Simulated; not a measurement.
# Mo2Ru3: one candidate of a structure search, part 2 of 3

Aim: relax a trial structure of Mo2Ru3 and see where it ends, then test the end with a random kick.

DFT PBE, scalar-relativistic, plane waves, PAW. The steps go on from the part before.

### 4 Spin check on a coarse mesh

Contents of input.yaml:

```yaml
crystal:
  lattice:
    - [2.2075379906, 1.2745226531, 4.3971654436]
    - [-2.2075379906, 1.2745226531, 4.3971654436]
    - [0.0, -2.5490453062, 4.3971654436]
  atoms:
    - { symbol: Mo, position: [0.806492832, 0.806492832, 0.806492832], spin: 1.0 }
    - { symbol: Mo, position: [0.193507168, 0.193507168, 0.193507168], spin: 1.0 }
    - { symbol: Ru, position: [0.3906583755, 0.3906583755, 0.3906583755], spin: 1.0 }
    - { symbol: Ru, position: [0.0, 0.0, 0.0], spin: 1.0 }
    - { symbol: Ru, position: [0.6093416245, 0.6093416245, 0.6093416245], spin: 1.0 }
basis:
  ecutwfc: 420
kpoints:
  mp_grid: { grid: [6, 6, 6] }
hamiltonian:
  xc: pbe
scf:
  occupations: { method: gaussian, width: 0.1 }
  lower_state_search: "off"
output:
  forces: true
  stress: true
  eigenvalues: true
  populations: true
magnetization:
  spin_polarized: true
```

On the command line:

```sh
dft run input.yaml --threads 1 --pin off --max-ram 2560MiB --backend cpu --events-out ev --progress --plain --runs-dir out
```

What it wrote, shortened:

```text
[...]
SCF converged after 20 iterations
Magnetization: 0.0000 μB (38.0000 up, 38.0000 down)
Absolute magnetization: 0.0000 μB (∫|ρ↑−ρ↓|, with the PAW one-centre terms)
Spin contamination: 0.0000 ħ² per cell (⟨S²⟩ above its minimum at these occupations)
[...]
        0.000000       0.147130      -0.000000
       -0.000000      -0.000000       0.342148
  P = ⅓ Tr σ = 0.2121 GPa (2.121 kbar)
--- Band table (eV; the first three rows and the last of 64) ---
[...]
--- Löwdin populations: 5 sites ---
  site symbol       q [e]    m [muB]
     0     Mo     13.8982     0.0000
     1     Mo     13.8982     0.0000
     2     Ru     15.9300    -0.0000
     3     Ru     15.8989    -0.0000
     4     Ru     15.9300    -0.0000
  spilling = 0.005854 (of n_electrons = 76.000000)
```

Wall time 43 s (1 thread of Intel Xeon at 2.70GHz, shared host); peak memory 0.49 GiB.

Site by site:

```csv
atom,Löwdin electrons
Mo1,13.90
Mo2,13.90
Ru3,15.93
Ru4,15.90
Ru5,15.93
```

The Löwdin counts miss 0.44 of the 76 electrons, which the atomic orbitals do not span, so they are no charges.

The same cell is solved with trial moments on Mo and Ru. The largest site moment that stays is 0.00 μB and the cell's total 0.00 μB. The workflow keeps spin only above 0.25 μB on a site, so the next run goes without spin.

### 5 Final relaxation

The end of the coarse run is made exact in the group found at a tolerance of 0.06 Å and reduced to its primitive cell.

Contents of input.yaml:

```yaml
crystal:
  lattice:
    - [2.2075379906, 1.2745226531, 4.3971654436]
    - [-2.2075379906, 1.2745226531, 4.3971654436]
    - [0.0, -2.5490453062, 4.3971654436]
  atoms:
    - { symbol: Mo, position: [0.806492832, 0.806492832, 0.806492832] }
    - { symbol: Mo, position: [0.193507168, 0.193507168, 0.193507168] }
    - { symbol: Ru, position: [0.3906583755, 0.3906583755, 0.3906583755] }
    - { symbol: Ru, position: [0.0, 0.0, 0.0] }
    - { symbol: Ru, position: [0.6093416245, 0.6093416245, 0.6093416245] }
basis:
  ecutwfc: 420
kpoints:
  mp_grid: { grid: [12, 12, 12] }
hamiltonian:
  xc: pbe
scf:
  occupations: { method: gaussian, width: 0.1 }
output:
  forces: true
  stress: true
  eigenvalues: true
  write_density: true
  write_potential: true
  elf: true
  volumetric_format: npy
relax:
  adjacent_minimum: "off"
  f_tol: 0.01
  max_steps: 80
  cell: { stress_tol: 0.05 }
```

On the command line:

```sh
dft run input.yaml --threads 1 --pin off --max-ram 2560MiB --backend cpu --events-out ev --progress --plain --runs-dir out
```

What it wrote:

```text
Warning: RAYON_NUM_THREADS=1 ignored (pool sized by the plan → 1); use --threads N
[... 9 set-up lines as earlier in the session ...]
Crystal: 5 atoms, lattice volume = 74.230 Å³
Basis set: ecut = 420 eV, 1479 PW (Γ), exchange–correlation on 72×72×72 points (8 copies of the dense FFT grid, shifted against one another)
Bands: 46, of which v1, the nominal top of the filled ones, is band 38 counted from 1 (37 counted from 0)
[... 2 set-up lines as earlier in the session ...]
k-points: 189 of 1728
[... 8 set-up lines as earlier in the session ...]
SCF iter   1: F=—  HF=-27546.622195 eV  |F-HF|=—  |Δ(HF+E_count)|=         —  Δρ=1.17e-2  dr2=1.32e-1  ethr=1.77e-3  ⟨swp⟩=5.0  Hψ=26695  notcnv=0
preconditioner: auto → Kerker (q_TF=auto, 2.739 Å⁻¹)  [metal: Δε(μ)=0.005 eV  Ē_g=4.313 eV  σ=0.100 eV  W_gap=0.03  n_scr=20 (ndim 8)  ℏωp=25.9 eV  f_vac=0.000  D(μ)=6.15/eV (n_scr^D=70)]
SCF iter   2: F=—  HF=-27546.615569 eV  |F-HF|=—  |Δ(HF+E_count)|=   6.63e-3  Δρ=5.53e-3  dr2=3.03e-2  ethr=1.74e-4  ⟨swp⟩=1.0  Hψ=10207  notcnv=0
SCF iter   3: F=—  HF=-27546.613231 eV  |F-HF|=—  |Δ(HF+E_count)|=   2.34e-3  Δρ=6.97e-4  dr2=3.86e-4  ethr=3.99e-5  ⟨swp⟩=1.6  Hψ=9083  notcnv=0
SCF iter   4: F=—  HF=-27546.613219 eV  |F-HF|=—  |Δ(HF+E_count)|=   1.19e-5  Δρ=1.28e-4  dr2=1.70e-5  ethr=5.08e-7  ⟨swp⟩=2.2  Hψ=14953  notcnv=0
SCF iter   5: F=—  HF=-27546.613214 eV  |F-HF|=—  |Δ(HF+E_count)|=   5.26e-6  Δρ=3.78e-5  dr2=1.15e-6  ethr=2.24e-8  ⟨swp⟩=2.4  Hψ=14088  notcnv=0
SCF iter   6: F=-27546.613214 eV  HF=-27546.613214 eV  |F-HF|=2.08e-8  |Δ(HF+E_count)|=   1.62e-7  Δρ=8.68e-6  dr2=4.27e-8  ethr=1.32e-10  ⟨swp⟩=11.4  Hψ=61048  notcnv=0
SCF 1 converged in 6 iterations: F = -27546.613214 eV  dr2 = 4.27e-8
relax step   1: F+E_penalty+E_count = -27546.61321377 eV  Δ(F+E_penalty+E_count) = +0.000e0 eV  max|allowed force component| = 8.977e-2 eV/Å  Δτ_max = 0.0000 Å  P = +0.114 GPa  Ω = 74.230 Å³  (6 SCF iters, dr2 threshold 1.00e-7 eV, accepted)
Crystal: 5 atoms, lattice volume = 74.303 Å³
[... 2 set-up lines as earlier in the session ...]
iter 1 solved again at ethr=1.39e-6 eV; its pass at ethr=3.10e-3 eV (dr2=1.06e-3 eV) is discarded
SCF iter   1: F=—  HF=-27546.613982 eV  |F-HF|=—  |Δ(HF+E_count)|=         —  Δρ=1.15e-3  dr2=1.06e-3  ethr=1.39e-6  ⟨swp⟩=1.9  Hψ=26727  notcnv=0
preconditioner: auto → Kerker (q_TF=auto, 2.739 Å⁻¹)  [metal: Δε(μ)=0.002 eV  Ē_g=4.289 eV  σ=0.100 eV  W_gap=0.01  n_scr=20 (ndim 8)  ℏωp=25.8 eV  f_vac=0.000  D(μ)=6.32/eV (n_scr^D=70)]
SCF iter   2: F=—  HF=-27546.613938 eV  |F-HF|=—  |Δ(HF+E_count)|=   4.36e-5  Δρ=6.25e-4  dr2=3.14e-4  ethr=1.39e-6  ⟨swp⟩=1.0  Hψ=8694  notcnv=0
SCF iter   3: F=—  HF=-27546.613912 eV  |F-HF|=—  |Δ(HF+E_count)|=   2.66e-5  Δρ=7.85e-5  dr2=5.61e-6  ethr=4.13e-7  ⟨swp⟩=1.1  Hψ=8723  notcnv=0
iter 4 did not close the SCF: its close was put off for the readings that it lacked (scf_convergence_deferred on its scf_iter line)
SCF iter   4: F=-27546.613911 eV  HF=-27546.613911 eV  |F-HF|=9.01e-8  |Δ(HF+E_count)|=   5.23e-7  Δρ=1.85e-5  dr2=1.84e-7  ethr=7.38e-9  ⟨swp⟩=2.1  Hψ=15864  notcnv=0
iter 5 did not close the SCF: its close was put off for the readings that it lacked (scf_convergence_deferred on its scf_iter line)
SCF iter   5: F=-27546.613911 eV  HF=-27546.613911 eV  |F-HF|=1.83e-8  |Δ(HF+E_count)|=   3.13e-8  Δρ=4.74e-6  dr2=2.54e-8  ethr=2.42e-10  ⟨swp⟩=2.0  Hψ=12093  notcnv=0
SCF iter   6: F=-27546.613911 eV  HF=-27546.613911 eV  |F-HF|=3.64e-10  |Δ(HF+E_count)|=   2.98e-9  Δρ=1.18e-6  dr2=9.04e-10  ethr=3.34e-11  ⟨swp⟩=5.5  Hψ=50497  notcnv=0
SCF 2 converged in 6 iterations: F = -27546.613911 eV  dr2 = 9.04e-10
relax step   2: F+E_penalty+E_count = -27546.61391096 eV  Δ(F+E_penalty+E_count) = -6.972e-4 eV  max|allowed force component| = 2.249e-2 eV/Å  Δτ_max = 0.0065 Å  P = -0.203 GPa  Ω = 74.303 Å³  energy of the carried Pulay correction = -2.789e-5 eV  (6 SCF iters, dr2 threshold 5.00e-7 eV, accepted)
Crystal: 5 atoms, lattice volume = 74.222 Å³
iter 1 solved again at ethr=2.63e-7 eV; its pass at ethr=3.10e-3 eV (dr2=2.00e-4 eV) is discarded
SCF iter   1: F=—  HF=-27546.614048 eV  |F-HF|=—  |Δ(HF+E_count)|=         —  Δρ=4.47e-4  dr2=2.01e-4  ethr=2.63e-7  ⟨swp⟩=2.4  Hψ=33491  notcnv=0
preconditioner: auto → Kerker (q_TF=auto, 2.739 Å⁻¹)  [metal: Δε(μ)=0.004 eV  Ē_g=4.298 eV  σ=0.100 eV  W_gap=0.02  n_scr=20 (ndim 8)  ℏωp=25.9 eV  f_vac=0.000  D(μ)=6.29/eV (n_scr^D=70)]
SCF iter   2: F=—  HF=-27546.614039 eV  |F-HF|=—  |Δ(HF+E_count)|=   8.45e-6  Δρ=2.26e-4  dr2=4.72e-5  ethr=2.63e-7  ⟨swp⟩=1.0  Hψ=8694  notcnv=0
SCF iter   3: F=—  HF=-27546.614031 eV  |F-HF|=—  |Δ(HF+E_count)|=   7.99e-6  Δρ=3.35e-5  dr2=7.19e-7  ethr=6.21e-8  ⟨swp⟩=1.1  Hψ=8711  notcnv=0
iter 4 did not close the SCF: its close was put off for the readings that it lacked (scf_convergence_deferred on its scf_iter line)
SCF iter   4: F=-27546.614031 eV  HF=-27546.614031 eV  |F-HF|=3.79e-9  |Δ(HF+E_count)|=   1.32e-7  Δρ=5.19e-6  dr2=1.52e-8  ethr=9.47e-10  ⟨swp⟩=2.3  Hψ=11859  notcnv=0
iter 5 did not close the SCF: its close was put off for the readings that it lacked (scf_convergence_deferred on its scf_iter line)
SCF iter   5: F=-27546.614031 eV  HF=-27546.614031 eV  |F-HF|=3.31e-10  |Δ(HF+E_count)|=  7.42e-10  Δρ=1.43e-6  dr2=1.14e-9  ethr=2.00e-11  ⟨swp⟩=2.0  Hψ=15638  notcnv=0
SCF iter   6: F=-27546.614031 eV  HF=-27546.614031 eV  |F-HF|=0.00e0  |Δ(HF+E_count)|=  1.82e-11  Δρ=2.53e-7  dr2=2.49e-11  ethr=1.50e-12  ⟨swp⟩=4.4  Hψ=44457  notcnv=0
SCF 3 converged in 6 iterations: F = -27546.614031 eV  dr2 = 2.49e-11
relax step   3: F+E_penalty+E_count = -27546.61403101 eV  Δ(F+E_penalty+E_count) = -1.200e-4 eV  max|allowed force component| = 9.572e-3 eV/Å  Δτ_max = 0.0018 Å  P = +0.111 GPa  Ω = 74.222 Å³  energy of the carried Pulay correction = +2.931e-6 eV  (6 SCF iters, dr2 threshold 1.20e-7 eV, accepted)
Crystal: 5 atoms, lattice volume = 74.263 Å³
iter 1 solved again at ethr=1.65e-8 eV; its pass at ethr=3.10e-3 eV (dr2=1.25e-5 eV) is discarded
SCF iter   1: F=—  HF=-27546.614043 eV  |F-HF|=—  |Δ(HF+E_count)|=         —  Δρ=1.83e-4  dr2=1.32e-5  ethr=1.65e-8  ⟨swp⟩=2.1  Hψ=34067  notcnv=0
preconditioner: auto → Kerker (q_TF=auto, 2.739 Å⁻¹)  [metal: Δε(μ)=0.003 eV  Ē_g=4.296 eV  σ=0.100 eV  W_gap=0.02  n_scr=20 (ndim 8)  ℏωp=25.9 eV  f_vac=0.000  D(μ)=6.28/eV (n_scr^D=70)]
SCF iter   2: F=—  HF=-27546.614039 eV  |F-HF|=—  |Δ(HF+E_count)|=   3.20e-6  Δρ=1.04e-4  dr2=4.39e-6  ethr=1.65e-8  ⟨swp⟩=1.0  Hψ=8694  notcnv=0
SCF iter   3: F=—  HF=-27546.614039 eV  |F-HF|=—  |Δ(HF+E_count)|=   7.17e-7  Δρ=1.56e-5  dr2=1.86e-7  ethr=5.78e-9  ⟨swp⟩=2.7  Hψ=14034  notcnv=0
iter 4 did not close the SCF: its close was put off for the readings that it lacked (scf_convergence_deferred on its scf_iter line)
SCF iter   4: F=-27546.614039 eV  HF=-27546.614039 eV  |F-HF|=3.45e-9  |Δ(HF+E_count)|=   3.31e-8  Δρ=2.88e-6  dr2=6.70e-9  ethr=2.45e-10  ⟨swp⟩=2.0  Hψ=11979  notcnv=0
iter 5 did not close the SCF: its close was put off for the readings that it lacked (scf_convergence_deferred on its scf_iter line)
SCF iter   5: F=-27546.614039 eV  HF=-27546.614039 eV  |F-HF|=3.20e-10  |Δ(HF+E_count)|=  6.51e-10  Δρ=8.17e-7  dr2=5.29e-10  ethr=8.81e-12  ⟨swp⟩=2.0  Hψ=12075  notcnv=0
SCF iter   6: F=-27546.614039 eV  HF=-27546.614039 eV  |F-HF|=1.46e-11  |Δ(HF+E_count)|=  1.31e-10  Δρ=2.19e-7  dr2=2.39e-11  ethr=1.00e-12  ⟨swp⟩=4.4  Hψ=46504  notcnv=0
SCF 4 converged in 6 iterations: F = -27546.614039 eV  dr2 = 2.39e-11
relax step   4: F+E_penalty+E_count = -27546.61403862 eV  Δ(F+E_penalty+E_count) = -7.610e-6 eV  max|allowed force component| = 1.716e-3 eV/Å  Δτ_max = 0.0013 Å  P = -0.014 GPa  Ω = 74.263 Å³  energy of the carried Pulay correction = -1.256e-5 eV  (6 SCF iters, accepted)
[... 1 set-up line as earlier in the session ...]
iter 1 solved again at ethr=1.38e-7 eV; its pass at ethr=3.10e-3 eV (dr2=1.05e-4 eV) is discarded
SCF iter   1: F=—  HF=-27546.614052 eV  |F-HF|=—  |Δ(HF+E_count)|=         —  Δρ=1.73e-6  dr2=8.17e-10  ethr=1.38e-7  ⟨swp⟩=3.0  Hψ=52236  notcnv=0
eigensolver tolerance schedule: the retry pair's looser diagonalisation over-reported the residual by 128751.18 of it (diagonalisation noise at an unbounded share of the residual, at the tolerance the schedule requests for it); recorded, not acted on — ethr = c·dr2/N_el stays at c = 1.0e-1
SCF iter   2: F=—  HF=-27546.614051 eV  |F-HF|=—  |Δ(HF+E_count)|=   7.95e-7  Δρ=9.35e-7  dr2=1.85e-10  ethr=1.07e-12  ⟨swp⟩=3.0  Hψ=22708  notcnv=0
iter 3 did not close the SCF: its close was put off for the readings that it lacked (scf_convergence_deferred on its scf_iter line)
SCF iter   3: F=-27546.614051 eV  HF=-27546.614051 eV  |F-HF|=0.00e0  |Δ(HF+E_count)|=  1.09e-11  Δρ=4.18e-7  dr2=3.59e-11  ethr=1.00e-12  ⟨swp⟩=1.0  Hψ=8694  notcnv=0
iter 4 did not close the SCF: its close was put off for the readings that it lacked (scf_convergence_deferred on its scf_iter line)
SCF iter   4: F=-27546.614051 eV  HF=-27546.614051 eV  |F-HF|=3.64e-12  |Δ(HF+E_count)|=  1.09e-11  Δρ=3.56e-8  dr2=6.84e-13  ethr=1.00e-12  ⟨swp⟩=1.0  Hψ=8694  notcnv=0
iter 5 did not close the SCF: its close was put off for the readings that it lacked (scf_convergence_deferred on its scf_iter line)
SCF iter   5: F=-27546.614051 eV  HF=-27546.614051 eV  |F-HF|=7.28e-12  |Δ(HF+E_count)|=  3.64e-12  Δρ=8.42e-9  dr2=7.26e-14  ethr=1.00e-12  ⟨swp⟩=1.0  Hψ=8694  notcnv=0
iter 6 did not close the SCF: its close was put off for the readings that it lacked (scf_convergence_deferred on its scf_iter line)
SCF iter   6: F=-27546.614051 eV  HF=-27546.614051 eV  |F-HF|=3.64e-12  |Δ(HF+E_count)|=    0.00e0  Δρ=2.10e-9  dr2=2.10e-15  ethr=1.00e-12  ⟨swp⟩=1.0  Hψ=8694  notcnv=0
SCF iter   7: F=-27546.614051 eV  HF=-27546.614051 eV  |F-HF|=0.00e0  |Δ(HF+E_count)|=  7.28e-12  Δρ=4.99e-10  dr2=1.89e-16  ethr=1.00e-12  ⟨swp⟩=2.0  Hψ=25284  notcnv=0
SCF 5 converged in 7 iterations: F = -27546.614051 eV  dr2 = 1.89e-16
relax step   5: F+E_penalty+E_count = -27546.61405132 eV  Δ(F+E_penalty+E_count) = -1.270e-5 eV  max|allowed force component| = 1.713e-3 eV/Å  Δτ_max = 0.0000 Å  P = -0.015 GPa  Ω = 74.263 Å³  stress off target by 4.20e-2 GPa  SCF on the basis re-selected at this cell (its energy is not comparable with the rows above)  (7 SCF iters)
basis re-selected at this cell: Δ(F+E_penalty+E_count) = -1.270e-5 eV, ΔP = -0.000 GPa vs the last step (what re-selecting the basis moved, of the pressure what is left beyond the Pulay correction that the steps carried, after the strain that the cell walked since its last selection, with what the two solves' SCF thresholds leave and, on support functions, any second-order correction that the steps lacked; it is no measure of the basis error at this ecutwfc). This SCF's stress stands 4.20e-2 GPa from its target on what of the cell is left free (relax.cell.stress_tol is 5.00e-2 GPa) and its largest allowed force component is 1.71e-3 eV/Å (relax.f_tol is 1.00e-2 eV/Å): within both
SCF converged after 7 iterations
Free energy (F): -27546.614051 eV
Harris-Foulkes:  -27546.614051 eV  (|F-HF|=0.00e0)
Internal energy: -27546.582675 eV  (E = F + TS)
E sigma→0 (E₀):  -27546.598363 eV
Entropy (-TS):   -0.031376 eV (-6.275 meV/atom)
Fermi energy:    21.761192 eV
--- Per-component energies (eV) ---
  E_band       = -334.024422
  E_kinetic    = 2423.040807
  E_local      = -5631.441155  (includes V_loc(G=0)·N_el)
  E_nonlocal   = 1316.870299
  E_hartree    = 1842.719392
  E_xc         = -937.372309
  E_vxc        = -1173.975174  (∫ρ·V_xc dr)
  E_paw        = -16785.459615  (= ΣΔE_a)
  E_vpaw       = -953.957496  (= ΣTr[D̂ρ^β])
  E_aug_tail   = -0.000489  (compensation charges beyond the density's cutoff)
  E_ewald      = -9774.939607
  E_smearing   = -0.031376  (= −TS)
  E_closure    = 0.000000  (closes the sum)
  Σ components = -27546.614051   (vs F -27546.614051, Δ=0.00e0)
--- Forces (eV/Å), atoms counted from 1 ---
  atom   1  Mo     0.00000000     0.00000000     0.00081767
  atom   2  Mo     0.00000000    -0.00000000    -0.00081767
  atom   3  Ru     0.00000000    -0.00000000     0.00171346
  atom   4  Ru     0.00000000     0.00000000    -0.00000000
  atom   5  Ru     0.00000000     0.00000000    -0.00171346
  max |Σ_I F_I| component: 1.16e-18 eV/Å
--- Stress (GPa, compression-positive) ---
       -0.001008       0.000000      -0.000000
        0.000000      -0.001008       0.000000
       -0.000000       0.000000      -0.041963
  P = ⅓ Tr σ = -0.0147 GPa (-0.147 kbar)
--- Band table (eV; the first three rows and the last of 189) ---
  k-point 0: bands = ["-51.2716", "-51.0176", "-51.0012", "-39.6128", "-39.3737", "-21.3882", "-21.3850", "-21.3850", "-21.0918", "-21.0918", "-21.0880", "-20.8946", "-20.8340", "-20.8340", "-13.9428", "-13.9428", "-13.6409", "-13.6087", "-13.1959", "-13.1959", "14.1522", "17.2630", "17.2630", "17.4989", "17.4989", "17.9941", "17.9941", "18.1212", "18.1212", "18.5647", "18.7913", "18.8534", "19.7442", "19.7442", "19.9608", "20.1362", "21.6114", "21.6114", "22.3971", "22.3971", "22.4661", "22.4661", "23.6968", "23.6968", "23.7717", "23.7717"]
  k-point 1: bands = ["-51.2705", "-51.0184", "-51.0016", "-39.6092", "-39.3774", "-21.3944", "-21.3914", "-21.3826", "-21.0892", "-21.0845", "-21.0782", "-20.8952", "-20.8416", "-20.8348", "-13.9477", "-13.9395", "-13.6344", "-13.6138", "-13.2009", "-13.1903", "14.2596", "17.0879", "17.2996", "17.5278", "17.5396", "17.8854", "17.9095", "17.9807", "18.1871", "18.6545", "18.8094", "19.1251", "19.7217", "19.7530", "19.9620", "20.3428", "21.5349", "21.6226", "22.1170", "22.1902", "22.5221", "22.5262", "23.6190", "23.6499", "23.7511", "23.9889"]
  k-point 2: bands = ["-51.2672", "-51.0205", "-51.0027", "-39.5990", "-39.3881", "-21.4105", "-21.4076", "-21.3729", "-21.0924", "-21.0659", "-21.0444", "-20.8987", "-20.8618", "-20.8373", "-13.9609", "-13.9299", "-13.6327", "-13.6119", "-13.2149", "-13.1753", "14.5722", "16.8819", "17.3179", "17.4050", "17.5012", "17.6016", "17.8677", "18.0074", "18.3173", "18.7123", "18.9433", "19.6525", "19.6567", "19.8301", "20.0208", "20.6387", "21.2860", "21.4916", "21.8356", "21.9461", "22.5226", "22.5512", "23.4166", "23.5827", "23.6244", "24.3919"]
  k-point 188: bands = ["-51.2705", "-51.0129", "-51.0070", "-39.6156", "-39.3723", "-21.3800", "-21.3800", "-21.3765", "-21.1078", "-21.1078", "-21.0246", "-20.9514", "-20.8241", "-20.8241", "-13.9423", "-13.9423", "-13.6997", "-13.5815", "-13.1917", "-13.1917", "15.8996", "15.8996", "16.1381", "16.4925", "17.3622", "17.5329", "18.4384", "18.4384", "18.4989", "18.4989", "18.9545", "18.9545", "19.1916", "19.1916", "21.3092", "21.3092", "21.5404", "22.0166", "22.0166", "22.8426", "22.8426", "22.8953", "23.7310", "23.7310", "24.1500", "24.1500"]
--- Relaxed structure (4 steps of the walk, 4 accepted, 1 SCFs on fresh bases) ---
  F+E_penalty+E_count = -27546.61405132 eV   max|allowed force component| = 1.713e-3 eV/Å   (the final SCF, on the basis selected at the relaxed cell)
  cell:  # Å, volume = 74.2628 Å³
    - [2.207484205032034, 1.2744916000070916, 4.399316925309515]
    - [-2.207484205032034, 1.2744916000070916, 4.399316925309515]
    - [1.9711287372989602e-33, -2.548983200014183, 4.399316925309515]
  atoms:
    - { symbol: Mo, position: [0.8071651311114512, 0.8071651311114512, 0.8071651311114512] }
    - { symbol: Mo, position: [0.19283486888854884, 0.19283486888854884, 0.19283486888854884] }
    - { symbol: Ru, position: [0.39068274082915, 0.39068274082915, 0.39068274082915] }
    - { symbol: Ru, position: [-3.616336948673447e-20, -3.6163369486734457e-20, -3.616336948673446e-20] }
    - { symbol: Ru, position: [0.6093172591708499, 0.6093172591708499, 0.6093172591708499] }
```

It took 3.8 min on 1 thread of Intel Xeon at 2.70GHz, shared host; peak memory 0.74 GiB.

Relaxation path:

| step | E - E(step 1) (eV/cell) | largest force component (eV/Å) | pressure (GPa) | volume (Å³) |
| --- | --- | --- | --- | --- |
| 1 | 0.0000 | 0.0898 | 0.11 | 74.23 |
| 2 | -0.0007 | 0.0225 | -0.20 | 74.30 |
| 3 | -0.0008 | 0.0096 | 0.11 | 74.22 |
| 4 | -0.0008 | 0.0017 | -0.01 | 74.26 |
| 5 | -0.0008 | 0.0017 | -0.01 | 74.26 |

Step 1 is the start. Step 5 repeats the geometry before it on a plane-wave basis chosen anew for that cell, so its energy need not be comparable with the rows above.

Lengths and angles in the start's conventional setting:

|  | before | after | change |
| --- | --- | --- | --- |
| a (Å) | 4.415 | 4.415 | 0.0 % |
| b (Å) | 4.415 | 4.415 | 0.0 % |
| c (Å) | 13.191 | 13.198 | 0.0 % |
| volume (Å³/atom) | 14.85 | 14.85 | 0.0 % |
| shortest distance (Å) | 2.553 | 2.545 | -0.3 % |
| space group (0.01 Å) | R-3m | R-3m | same |

Forces and stress were held to the start's 12 operations: a distortion of lower symmetry was not tested.

Axes a, b and c in the maps are those of this run's conventional cell (a, b, c = 4.415, 4.415, 13.198 Å).

Density in a lattice plane of the grid's cell (edges 4.41 and 13.20 Å, at 0.000 of the third edge), which holds Mo and Ru.

Ten even steps from ' ' (0.23 e/Å³) to '@' (10.11 e/Å³):
```
--..          ..
                
==..          ..
**==          ==
::              
                
++::          ::
@@++          ++
::              
                
::              
@@++          ++
++::          ::
                
::              
**==          ==
==..          ..
                
--..          ..
@@++          ++
```
Columns run along the first of these edges and rows up along the second, over one cell in 8 and 20 even steps from the bottom left corner. Atoms in the plane (fractional): Mo at (0.00, 0.81), Mo at (0.00, 0.19), Ru at (0.00, 0.39), Ru at (0.00, 0.00), Ru at (0.00, 0.61).

ELF in the same plane.

Ten even steps from '0' (0.15) to '9' (0.76):
```
83121213
12422242
95120215
39132319
82132312
32322232
85121215
18132318
62232322
11323231
62232322
18132318
85121215
32322232
82132312
39132319
95120215
12422242
83121213
08122218
```
Columns run along the first of these edges and rows up along the second, over one cell in 8 and 20 even steps from the bottom left corner. Atoms in the plane (fractional): Mo at (0.00, 0.81), Mo at (0.00, 0.19), Ru at (0.00, 0.39), Ru at (0.00, 0.00), Ru at (0.00, 0.61).

Both are smooth fields of the valence electrons: close to the nuclei they are not physical.

[end of part 2 of 3]
